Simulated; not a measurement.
# BF4HSi: a spread of methods and bases, part 2 of 2

Gaussian basis; the settings change from run to run.

### 7 PBE0/x2c-TZVPPall

This run has finite nuclei, D4 dispersion.

in.yaml

```yaml
crystal:
  periodic: [false, false, false]
  atoms:
    - {symbol: F, position_ang: [0.615116, -1.329056, 1.631132]}
    - {symbol: B, position_ang: [0.718749, -0.927224, 0.383872]}
    - {symbol: Si, position_ang: [-0.452958, 0.594564, -0.278401]}
    - {symbol: F, position_ang: [-1.353932, 0.112673, -1.485105]}
    - {symbol: F, position_ang: [0.438850, 1.789099, -0.805490]}
    - {symbol: F, position_ang: [-1.418336, 1.179539, 0.825419]}
    - {symbol: H, position_ang: [1.513712, -1.487494, -0.317025]}
basis:
  gaussian: {orbitals: x2c-TZVPPall, nuclear_model: gaussian}
hamiltonian: {xc: {name: PBE0}, dispersion: d4}
```

Run with:

```
dft run in.yaml --threads 4 --pin off --events-out ev --progress --plain --max-ram 10444MiB
```

The log of the run:

```text
Functional definition: PBE0
  name "PBE0"
  cite "Adamo & Barone, J. Chem. Phys. 110, 6158 (1999) doi:10.1063/1.478522"
  cite "Perdew, Burke & Ernzerhof, Phys. Rev. Lett. 77, 3865 (1996) doi:10.1103/PhysRevLett.77.3865"
  parent pbe
  parameter a = 0.25
  parameter kappa = 0.804
  parameter beta = 0.06672455060314922
  exchange = (1 - a)*pbe_x(kappa = kappa, mu = beta*pi^2/3) + a*exact_x
  correlation = pbe_c(beta = beta)
1155 factors; their error is unknown
mean field evaluation 1: about -19457.1345 eV, gradient 5.5e1 eV
mean field evaluation 2: about -19452.3219 eV, gradient 8.3e1 eV
mean field evaluation 4: about -19461.1277 eV, gradient 2.0e0 eV
mean field evaluation 8: about -19461.1859 eV, gradient 2.2e-2 eV
mean field -19461.18586736 eV, -715.1853893600 hartree, gradient 1.2e-5 eV, S^2 0.000000; 0 other end points of the search recorded, 0 dependent functions left out
reference -19461.18589385 eV, -715.1853903333 hartree; 28, 28 occupied and 183, 183 virtual orbitals, 1155 factors
Total energy: -19461.30094454 eV, -715.1896183681 hartree
Relativity: scalar
```

Wall time 1.6 s (4 threads of Arm Neoverse V2, shared host); peak memory 0.36 GiB.

### 8 MP2/6-31++G**

This run has multiplicity 3, atoms shaken by 0.15 Å, the search for lower states set to light.

in.yaml

```yaml
crystal:
  periodic: [false, false, false]
  atoms:
    - {symbol: F, position_ang: [0.698721, -1.223821, 1.476918]}
    - {symbol: B, position_ang: [0.887857, -0.875757, 0.420973]}
    - {symbol: Si, position_ang: [-0.528657, 0.415772, -0.136491]}
    - {symbol: F, position_ang: [-1.528790, 0.028826, -1.812167]}
    - {symbol: F, position_ang: [0.313006, 1.781684, -0.731183]}
    - {symbol: F, position_ang: [-1.578088, 1.380917, 0.709557]}
    - {symbol: H, position_ang: [1.521123, -1.671833, -0.550389]}
basis:
  gaussian: {orbitals: "6-31++G**"}
magnetization: {spin_polarized: true, initial_magnetization: 2}
hamiltonian: {xc: {name: HF}}
correlation: {method: mp2}
scf: {lower_state_search: light}
output: {forces: true}
```

Launched as before.

The log of the run:

```text
Functional definition: HF
  name "HF"
  cite "Fock, Z. Phys. 61, 126 (1930) doi:10.1007/BF01340294"
  parent pbe
  exchange = exact_x
  correlation = 0
1012 factors; integrals over basis functions are off by at most 6.7e-4 eV
mean field evaluation 1: about -19365.5328 eV, gradient 3.6e1 eV
mean field evaluation 2: about -19365.5935 eV, gradient 3.6e1 eV
mean field evaluation 4: about -19371.1492 eV, gradient 3.4e0 eV
mean field evaluation 8: about -19371.3229 eV, gradient 7.1e-1 eV
mean field evaluation 16: about -19371.3350 eV, gradient 1.4e-6 eV
mean field evaluation 32: about -19370.7302 eV, gradient 3.6e-1 eV
mean field evaluation 64: about -19367.4999 eV, gradient 8.3e0 eV
mean field evaluation 96: about -19370.7637 eV, gradient 1.2e-1 eV
mean field -19371.33503256 eV, -711.8834320842 hartree, gradient 1.4e-6 eV, S^2 2.037774; 8 other end points of the search recorded, 0 dependent functions left out
10 core orbitals not correlated: weight in the atoms' cores, before any rotation towards them, 1.000 or more for the frozen orbitals, at most 0.000 for the correlated occupied ones
reference -19371.33503256 eV, -711.8834320842 hartree; 19, 17 occupied and 95, 97 virtual orbitals, 1012 factors
second order -23.86954520 eV of doubles, -0.00000000 eV of singles
the calculation of the forces begins
Total energy: -19395.20457776 eV, -712.7606216908 hartree
Atom 0 at     0.698721    -1.223821     1.476918 Å, force    -2.366689    -5.761357    15.914695 eV/Å
Atom 1 at     0.887857    -0.875757     0.420973 Å, force     4.409679     3.869999   -15.144710 eV/Å
Atom 2 at    -0.528657     0.415772    -0.136491 Å, force    -3.106800     4.282503    -6.472051 eV/Å
Atom 3 at    -1.528790     0.028826    -1.812167 Å, force     2.281808     0.476349     3.829273 eV/Å
Atom 4 at     0.313006     1.781684    -0.731183 Å, force    -0.395282    -2.300827     0.641922 eV/Å
Atom 5 at    -1.578088     1.380917     0.709557 Å, force     0.761788    -1.926074     0.310574 eV/Å
Atom 6 at     1.521123    -1.671833    -0.550389 Å, force    -1.584505     1.359406     0.920297 eV/Å
Dipole moment:     0.655860    -0.795277     0.716549 e Å
```

Run time: 7.5 s. Hardware: 4 threads of Arm Neoverse V2, shared host; peak memory 0.41 GiB.

Largest force 17.090 eV/Å, dipole 6.03 D, ⟨S²⟩ 2.038.

### 9 BHLYP/aug-cc-pVTZ

Set apart from the defaults: atoms shaken by 0.15 Å, D4 dispersion.

in.yaml

```yaml
crystal:
  periodic: [false, false, false]
  atoms:
    - {symbol: F, position_ang: [0.504027, -1.374814, 1.760763]}
    - {symbol: B, position_ang: [0.812987, -1.077966, 0.657383]}
    - {symbol: Si, position_ang: [-0.282408, 0.685302, -0.315825]}
    - {symbol: F, position_ang: [-1.073713, 0.254585, -1.497200]}
    - {symbol: F, position_ang: [0.583567, 1.832128, -0.749713]}
    - {symbol: F, position_ang: [-1.263298, 1.148094, 0.965462]}
    - {symbol: H, position_ang: [1.481876, -1.541877, -0.298449]}
basis:
  gaussian: {orbitals: aug-cc-pVTZ}
hamiltonian: {xc: {name: BHLYP}, dispersion: d4}
```

Same command.

The log of the run:

```text
Functional definition: BHLYP
  name "BHLYP"
  cite "Becke, J. Chem. Phys. 98, 1372 (1993) doi:10.1063/1.464304"
  cite "Becke, Phys. Rev. A 38, 3098 (1988) doi:10.1103/PhysRevA.38.3098"
  cite "Lee, Yang & Parr, Phys. Rev. B 37, 785 (1988) doi:10.1103/PhysRevB.37.785"
  parameter a = 0.5
  exchange = (1 - a)*b88_x + a*exact_x
  correlation = lyp_c
1560 factors; their error is unknown
mean field evaluation 1: about -19439.0399 eV, gradient 5.7e1 eV
mean field evaluation 2: about -19438.1485 eV, gradient 6.5e1 eV
mean field evaluation 4: about -19443.2280 eV, gradient 2.0e0 eV
mean field evaluation 8: about -19443.3614 eV, gradient 4.2e-2 eV
mean field -19443.36144451 eV, -714.5303539021 hartree, gradient 6.5e-5 eV, S^2 0.000000; 0 other end points of the search recorded, 0 dependent functions left out
reference -19443.36165140 eV, -714.5303615050 hartree; 28, 28 occupied and 275, 275 virtual orbitals, 1560 factors
Total energy: -19443.53867372 eV, -714.5368669552 hartree
```

It took 3.5 s on 4 threads of Arm Neoverse V2, shared host; peak memory 0.71 GiB.

### 10 PBE/def2-TZVPP

Set apart from the defaults: D4 dispersion, relativity set to none, the search for lower states set to light.

in.yaml

```yaml
crystal:
  periodic: [false, false, false]
  atoms:
    - {symbol: F, position_ang: [0.615116, -1.329056, 1.631132]}
    - {symbol: B, position_ang: [0.718749, -0.927224, 0.383872]}
    - {symbol: Si, position_ang: [-0.452958, 0.594564, -0.278401]}
    - {symbol: F, position_ang: [-1.353932, 0.112673, -1.485105]}
    - {symbol: F, position_ang: [0.438850, 1.789099, -0.805490]}
    - {symbol: F, position_ang: [-1.418336, 1.179539, 0.825419]}
    - {symbol: H, position_ang: [1.513712, -1.487494, -0.317025]}
basis:
  gaussian: {orbitals: def2-TZVPP}
hamiltonian: {xc: {name: PBE}, dispersion: d4, pseudopotentials: {relativity: none}}
scf: {lower_state_search: light}
output: {forces: true}
```

Same command.

The log of the run:

```text
Functional definition: PBE
  name "PBE"
  cite "Perdew, Burke & Ernzerhof, Phys. Rev. Lett. 77, 3865 (1996) doi:10.1103/PhysRevLett.77.3865"
  parent pbe
  parameter kappa = 0.804
  parameter beta = 0.06672455060314922
  exchange = pbe_x(kappa = kappa, mu = beta*pi^2/3)
  correlation = pbe_c(beta = beta)
1140 factors; their error is unknown
mean field evaluation 1: about -19428.8739 eV, gradient 6.2e1 eV
mean field evaluation 2: about -19415.5987 eV, gradient 1.2e2 eV
mean field evaluation 4: about -19434.0123 eV, gradient 3.7e0 eV
mean field evaluation 8: about -19434.0152 eV, gradient 2.5e-1 eV
mean field evaluation 16: about -19434.0153 eV, gradient 6.8e-5 eV
mean field -19434.01525261 eV, -714.1868876848 hartree, gradient 6.8e-5 eV, S^2 0.000000; 0 other end points of the search recorded, 0 dependent functions left out
the calculation of the forces begins
reference -19434.01529234 eV, -714.1868891448 hartree; 28, 28 occupied and 183, 183 virtual orbitals, 1140 factors
Total energy: -19434.15236091 eV, -714.1919263219 hartree
Atom 0 at     0.615116    -1.329056     1.631132 Å, force    -0.036023    -0.184922     0.544084 eV/Å
Atom 1 at     0.718749    -0.927224     0.383872 Å, force    -0.017281     0.189671    -0.417106 eV/Å
Atom 2 at    -0.452958     0.594564    -0.278401 Å, force     0.358239    -0.478084     0.234789 eV/Å
Atom 3 at    -1.353932     0.112673    -1.485105 Å, force    -0.410669    -0.248790    -0.562705 eV/Å
Atom 4 at     0.438850     1.789099    -0.805490 Å, force     0.438289     0.545054    -0.240883 eV/Å
Atom 5 at    -1.418336     1.179539     0.825419 Å, force    -0.446593     0.260855     0.534278 eV/Å
Atom 6 at     1.513712    -1.487494    -0.317025 Å, force     0.114038    -0.083785    -0.092458 eV/Å
Dipole moment:     0.210392    -0.236731     0.030301 e Å
```

Wall time 1.4 s (4 threads of Arm Neoverse V2, shared host).

Largest force 0.744 eV/Å, dipole 1.53 D.

### 11 The runs in one table

```
            level  charge  multiplicity               geometry  functions  energy (eV)    time
  PBE0/cc-pVTZ-DK      -1             2   shaken, point charge        198   -19455.634   3.9 s
   B3LYP5/pcseg-2       1             2                relaxed        198   -19432.853    16 s
    B3LYP/pcseg-2       0             1                relaxed        198   -19450.379   1.6 s
   r2SCANh/6-31G*       0             3                 shaken         96   -19451.673   4.2 s
     B3LYP/6-31G*       0             1  relaxed, point charge         96   -19443.622  0.95 s
PBE0/x2c-TZVPPall       0             1                relaxed        211   -19461.301   1.6 s
    MP2/6-31++G**       0             3                 shaken        124   -19395.205   7.5 s
BHLYP/aug-cc-pVTZ       0             1                 shaken        303   -19443.539   3.5 s
   PBE/def2-TZVPP       0             1                relaxed        211   -19434.152   1.4 s
```

### 12 What came out

What follows sums up all 2 parts.

| quantity | value |
| --- | --- |
| runs | 9 |
| quickest | B3LYP/6-31G*, 0.95 s |
| slowest | B3LYP5/pcseg-2, 16 s |
| spread of total energies, same state and geometry | 27.1 eV |

In words: Run time spans a factor of 16, from B3LYP/6-31G* to B3LYP5/pcseg-2. The jobs differ in tasks and options as well as level. Total energies at one charge and spin differ by 27 eV between levels, so only differences within one level mean anything. Some of these runs are scalar-relativistic and others not, which shifts the totals of all-electron atoms past neon by several eV an atom and more; core potentials, where a basis has them, take the core out of the total altogether. At the PBE0-D4/def2-TZVP geometry and in the same state, the sound runs without point charges leave forces up to 0.74 eV/Å (PBE/def2-TZVPP).
